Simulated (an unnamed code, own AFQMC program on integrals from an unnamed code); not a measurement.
**Ge₂H₄ (singlet): AFQMC on the coupled-cluster ladder at twist about Ge1–Ge2 = 76.9°, 6-31G**

How near does AFQMC come to the top of the ladder for Ge₂H₄ (singlet)?

The runs use the unnamed code, Gaussian basis, and an in-house AFQMC program on its integrals; all values are calculated; 6-31G, frozen cores.

To be run: PBE (unrestricted); r2SCAN (unrestricted); PBE0 (unrestricted); B3LYP (unrestricted); wB97M-V (unrestricted); B2PLYP (unrestricted); CCSD(T) on RHF; Phaseless AFQMC, single-determinant trial on RHF; UHF; CCSD(T) on UHF; Phaseless AFQMC, CISD trial on UHF.

7 further runs of the same task are left out: 7 that didn't finish.

### 1 What is computed

The geometry derives from a PBE0/def2-TZVP stationary point (not a proven minimum). One half is turned about the bond named; the halves are rigid. No spin-orbit coupling is included. The filled d shell of Ge may be among the frozen orbitals whatever the setting's name suggests; the logs give the count.

6 atoms, charge 0, spin multiplicity 1.

Atoms are counted from 1 here; the program's logs count them from 0.

Bond lengths: Ge1–Ge2 2.267 Å, Ge1–H3 1.539 Å, Ge1–H4 1.539 Å, Ge2–H5 1.539 Å, Ge2–H6 1.539 Å. Angles: Ge2–Ge1–H3 116.8°, Ge2–Ge1–H4 116.8°, H3–Ge1–H4 109.5°, Ge1–Ge2–H5 116.8°, Ge1–Ge2–H6 116.8°, H5–Ge2–H6 109.5°.

### 2 PBE (unrestricted)

in.yaml

```yaml
crystal:
  periodic: [false, false, false]
  atoms:
    - {symbol: Ge, position_ang: [-0.054321, -0.007289, 1.132175]}
    - {symbol: Ge, position_ang: [0.042755, -0.007289, -1.132671]}
    - {symbol: H, position_ang: [0.469798, -1.264744, 1.848948]}
    - {symbol: H, position_ang: [0.469798, 1.250166, 1.848948]}
    - {symbol: H, position_ang: [-1.276672, 0.247613, -1.883532]}
    - {symbol: H, position_ang: [1.170543, 0.817621, -1.778640]}
basis:
  gaussian: {orbitals: 6-31G}
magnetization: {spin_polarized: true, initial_magnetization: 0}
hamiltonian: {xc: {name: PBE}}
output: {orbitals: {seedname: orbitals}}
```

Launch:

```
$ dft run in.yaml --threads 1 --pin off --events-out ev --progress --plain --max-ram 1382MiB
```

Log:

```text
Functional definition: PBE
  name "PBE"
  cite "Perdew, Burke & Ernzerhof, Phys. Rev. Lett. 77, 3865 (1996) doi:10.1103/PhysRevLett.77.3865"
  parent pbe
  parameter kappa = 0.804
  parameter beta = 0.06672455060314922
  exchange = pbe_x(kappa = kappa, mu = beta*pi^2/3)
  correlation = pbe_c(beta = beta)
836 factors; their error is unknown
mean field evaluation 1: about -113061.6648 eV, gradient 1.2e1 eV
mean field evaluation 2: about -113062.0835 eV, gradient 9.6e0 eV
mean field evaluation 4: about -113062.2408 eV, gradient 1.5e-1 eV
mean field evaluation 8: about -113062.2218 eV, gradient 7.0e-2 eV
mean field evaluation 16: about -113062.2710 eV, gradient 3.4e-1 eV
mean field evaluation 32: about -113062.3820 eV, gradient 1.6e-1 eV
mean field evaluation 64: about -113059.5658 eV, gradient 1.0e1 eV
mean field -113062.35970298 eV, -4154.9650826647 hartree, gradient 2.5e-5 eV, S^2 0.686783; 11 other end points of the search recorded, 0 dependent functions left out
reference -113062.35974667 eV, -4154.9650842703 hartree; 34, 34 occupied and 32, 32 virtual orbitals, 836 factors
Total energy: -113062.35974667 eV, -4154.9650842703 hartree
```

Run time: 7 s. Hardware: 1 thread of Intel Xeon Platinum 8488C (Sapphire Rapids), shared host.

From the report: ⟨S²⟩ of the determinant 0.687 (pure singlet: 0.00). The determinant is far from a pure spin state, so its energy mixes those of several spin states (harmless only where they are near-degenerate, as at dissociation).

### 3 r2SCAN (unrestricted)

in.yaml, as its differences from that of step 2:

```diff
@@ -12,3 +12,2 @@
 magnetization: {spin_polarized: true, initial_magnetization: 0}
-hamiltonian: {xc: {name: PBE}}
-output: {orbitals: {seedname: orbitals}}
+hamiltonian: {xc: {name: r2SCAN}}
```

Same command.

Log (excerpt; [...] marks lines left out):

```text
Functional definition: r2SCAN
  name "r2SCAN"
  cite "Furness, Kaplan, Ning, Perdew & Sun, J. Phys. Chem. Lett. 11, 8208 (2020) doi:10.1021/acs.jpclett.0c02405"
  cite "Furness, Kaplan, Ning, Perdew & Sun, J. Phys. Chem. Lett. 11, 9248 (2020) doi:10.1021/acs.jpclett.0c03077"
  parent r2scan
[...]
836 factors; their error is unknown
[...]
mean field -113078.89863413 eV, -4155.5728771737 hartree, gradient 2.3e-5 eV, S^2 0.849346; 6 other end points of the search recorded, 0 dependent functions left out
reference -113078.89865075 eV, -4155.5728777847 hartree; 34, 34 occupied and 32, 32 virtual orbitals, 836 factors
Total energy: -113078.89865075 eV, -4155.5728777847 hartree
```

It took 14 s on 1 thread of Intel Xeon Platinum 8488C (Sapphire Rapids), shared host.

From the report: ⟨S²⟩ of the determinant 0.849 (pure singlet: 0.00). The determinant is far from a pure spin state, so its energy mixes those of several spin states (harmless only where they are near-degenerate, as at dissociation).

### 4 PBE0 (unrestricted)

in.yaml, as its differences from that of step 3:

```diff
@@ -12,2 +12,3 @@
 magnetization: {spin_polarized: true, initial_magnetization: 0}
-hamiltonian: {xc: {name: r2SCAN}}
+hamiltonian: {xc: {name: PBE0}}
+output: {orbitals: {seedname: orbitals}}
```

Launched as before.

Log (excerpt; [...] marks lines left out):

```text
Functional definition: PBE0
  name "PBE0"
  cite "Adamo & Barone, J. Chem. Phys. 110, 6158 (1999) doi:10.1063/1.478522"
  cite "Perdew, Burke & Ernzerhof, Phys. Rev. Lett. 77, 3865 (1996) doi:10.1103/PhysRevLett.77.3865"
  parent pbe
[...]
628 factors; integrals over basis functions are off by at most 4.2e-4 eV
[...]
mean field -113065.74740398 eV, -4155.0895783802 hartree, gradient 1.7e-5 eV, S^2 0.833089; 4 other end points of the search recorded, 0 dependent functions left out
reference -113065.74743729 eV, -4155.0895796043 hartree; 34, 34 occupied and 32, 32 virtual orbitals, 628 factors
Total energy: -113065.74743729 eV, -4155.0895796043 hartree
```

Wall time 6 s (1 thread of Intel Xeon Platinum 8488C (Sapphire Rapids), shared host).

From the report: ⟨S²⟩ of the determinant 0.833 (pure singlet: 0.00). The determinant is far from a pure spin state, so its energy mixes those of several spin states (harmless only where they are near-degenerate, as at dissociation).

### 5 B3LYP (unrestricted)

in.yaml, as its differences from that of step 4:

```diff
@@ -12,3 +12,2 @@
 magnetization: {spin_polarized: true, initial_magnetization: 0}
-hamiltonian: {xc: {name: PBE0}}
-output: {orbitals: {seedname: orbitals}}
+hamiltonian: {xc: {name: B3LYP}}
```

The command is unchanged.

Log (excerpt; [...] marks lines left out):

```text
Functional definition: B3LYP
  name "B3LYP"
  cite "Stephens, Devlin, Chabalowski & Frisch, J. Phys. Chem. 98, 11623 (1994) doi:10.1021/j100096a001"
  cite "Becke, Phys. Rev. A 38, 3098 (1988) doi:10.1103/PhysRevA.38.3098"
  cite "Lee, Yang & Parr, Phys. Rev. B 37, 785 (1988) doi:10.1103/PhysRevB.37.785"
  cite "Vosko, Wilk & Nusair, Can. J. Phys. 58, 1200 (1980) doi:10.1139/p80-159"
[...]
628 factors; integrals over basis functions are off by at most 4.2e-4 eV
[...]
mean field -113082.61225134 eV, -4155.7093500893 hartree, gradient 1.9e-5 eV, S^2 0.732739; 6 other end points of the search recorded, 0 dependent functions left out
reference -113082.61249384 eV, -4155.7093590007 hartree; 34, 34 occupied and 32, 32 virtual orbitals, 628 factors
Total energy: -113082.61249384 eV, -4155.7093590007 hartree
```

It took 9.5 s on 1 thread of Intel Xeon Platinum 8488C (Sapphire Rapids), shared host.

From the report: ⟨S²⟩ of the determinant 0.733 (pure singlet: 0.00). The determinant is far from a pure spin state, so its energy mixes those of several spin states (harmless only where they are near-degenerate, as at dissociation).

### 6 wB97M-V (unrestricted)

in.yaml, as its differences from that of step 5:

```diff
@@ -12,2 +12,3 @@
 magnetization: {spin_polarized: true, initial_magnetization: 0}
-hamiltonian: {xc: {name: B3LYP}}
+hamiltonian: {xc: {name: wB97M-V}}
+output: {orbitals: {seedname: orbitals}}
```

Same command.

Log (excerpt; [...] marks lines left out):

```text
Functional definition: wB97M-V
  name "wB97M-V"
  cite "Mardirossian & Head-Gordon, J. Chem. Phys. 144, 214110 (2016) doi:10.1063/1.4952647"
  cite "Becke, J. Chem. Phys. 107, 8554 (1997) doi:10.1063/1.475007"
  cite "Vydrov & Van Voorhis, J. Chem. Phys. 133, 244103 (2010) doi:10.1063/1.3521275"
  # Of w^i u^j: cxij and so on, Table III.
[...]
  gx(w, u) = 1 - cx + cx01*u + cx10*w
  gss(w, u) = css00 + css04*u^4 + css10*w + css20*w^2 + css43*w^4*u^3
  gos(w, u) = cos00 + cos10*w + (cos20 + cos21*u)*w^2 + (cos60 + cos61*u)*w^6
[...]
      + integral(e_c_pw_mod_opposite_spin*gos(b97_w_opposite, b97_u_opposite)) + vv10(b, c)
628 factors; integrals over basis functions are off by at most 4.2e-4 eV
175 factors; integrals over basis functions are off by at most 9.7e-6 eV
[...]
mean field -113073.25226418 eV, -4155.3653769055 hartree, gradient 3.0e-5 eV, S^2 0.846812; 4 other end points of the search recorded, 0 dependent functions left out
reference -113073.25231117 eV, -4155.3653786322 hartree; 34, 34 occupied and 32, 32 virtual orbitals, 628 factors
Total energy: -113073.25231117 eV, -4155.3653786322 hartree
```

Run time: 23 s. Hardware: 1 thread of Intel Xeon Platinum 8488C (Sapphire Rapids), shared host; peak memory 0.38 GiB.

From the report: ⟨S²⟩ of the determinant 0.847 (pure singlet: 0.00). The determinant is far from a pure spin state, so its energy mixes those of several spin states (harmless only where they are near-degenerate, as at dissociation).

### 7 B2PLYP (unrestricted)

in.yaml, as its differences from that of step 6:

```diff
@@ -12,3 +12,3 @@
 magnetization: {spin_polarized: true, initial_magnetization: 0}
-hamiltonian: {xc: {name: wB97M-V}}
-output: {orbitals: {seedname: orbitals}}
+hamiltonian: {xc: {name: B2PLYP}}
+correlation: {electrons: outside_noble_gas}
```

Same command.

Log (excerpt; [...] marks lines left out):

```text
Functional definition: B2PLYP
  name "B2PLYP"
  cite "Grimme, J. Chem. Phys. 124, 034108 (2006) doi:10.1063/1.2148954"
  cite "Becke, Phys. Rev. A 38, 3098 (1988) doi:10.1103/PhysRevA.38.3098"
  cite "Lee, Yang & Parr, Phys. Rev. B 37, 785 (1988) doi:10.1103/PhysRevB.37.785"
[...]
628 factors; integrals over basis functions are off by at most 4.2e-4 eV
[...]
mean field -113055.55866974 eV, -4154.7151493031 hartree, gradient 1.8e-6 eV, S^2 0.884414; 4 other end points of the search recorded, 0 dependent functions left out
28 core orbitals not correlated: weight in the atoms' cores, before any rotation towards them, 0.998 or more for the frozen orbitals, at most 0.001 for the correlated occupied ones
reference -113055.55882340 eV, -4154.7151549497 hartree; 6, 6 occupied and 32, 32 virtual orbitals, 628 factors
second order -3.14416648 eV of doubles, -0.00000000 eV of singles
Total energy: -113056.40774835 eV, -4154.7463523662 hartree
```

Wall time 7 s (1 thread of Intel Xeon Platinum 8488C (Sapphire Rapids), shared host).

From the report: ⟨S²⟩ of the determinant 0.884 (pure singlet: 0.00). The determinant is far from a pure spin state, so its energy mixes those of several spin states (harmless only where they are near-degenerate, as at dissociation).

### 8 CCSD(T) on RHF

in.yaml, as its differences from that of step 7:

```diff
@@ -11,4 +11,3 @@
   gaussian: {orbitals: 6-31G}
-magnetization: {spin_polarized: true, initial_magnetization: 0}
-hamiltonian: {xc: {name: B2PLYP}}
-correlation: {electrons: outside_noble_gas}
+magnetization: {spin_polarized: false}
+correlation: {method: ccsd_t, electrons: outside_noble_gas, hamiltonian_folder: ham}
```

Same command.

Log (excerpt; [...] marks lines left out):

```text
Functional definition: HF
  name "HF"
  cite "Fock, Z. Phys. 61, 126 (1930) doi:10.1007/BF01340294"
  parent pbe
[...]
628 factors; integrals over basis functions are off by at most 4.2e-4 eV
[...]
mean field -112988.55899806 eV, -4152.2529567827 hartree, gradient 2.3e-6 eV, S^2 0.000000; 1 other end points of the search recorded, 0 dependent functions left out; unrestricted orbitals would lower it
determinant -112988.55899806 eV, -4152.2529567827 hartree, with singles and doubles -112992.99322525 eV, -4152.4159116263 hartree
determinant -112986.53376675 eV, -4152.1785309048 hartree, with singles and doubles -112991.77332680 eV, -4152.3710811851 hartree
[...]
unrestricted determinant -112989.80093557 eV, -4152.2985971442 hartree, S^2 0.9673
28 core orbitals not correlated: weight in the atoms' cores, before any rotation towards them, 0.998 or more for the frozen orbitals, at most 0.001 for the correlated occupied ones
reference -112988.55899806 eV, -4152.2529567827 hartree; 6, 6 occupied and 32, 32 virtual orbitals, 628 factors
second order -3.17627484 eV of doubles, -0.00000000 eV of singles
cycle   1  -4.42746779 eV  change   -1.4e-1 eV  update   1.5e-2
[...]
cycle   9  -4.43413677 eV  change    2.9e-6 eV  update   3.5e-6
perturbative correction -0.18826589 eV, -0.0069186438 hartree
Total energy: -112993.18140072 eV, -4152.4228269473 hartree
```

It took 4.9 s on 1 thread of Intel Xeon Platinum 8488C (Sapphire Rapids), shared host.

From the report: correlation -4.6224 eV; T1 0.026; largest double amplitude 0.42.

This run also writes the integrals to the folder ham.

[end of part 1 of 2]
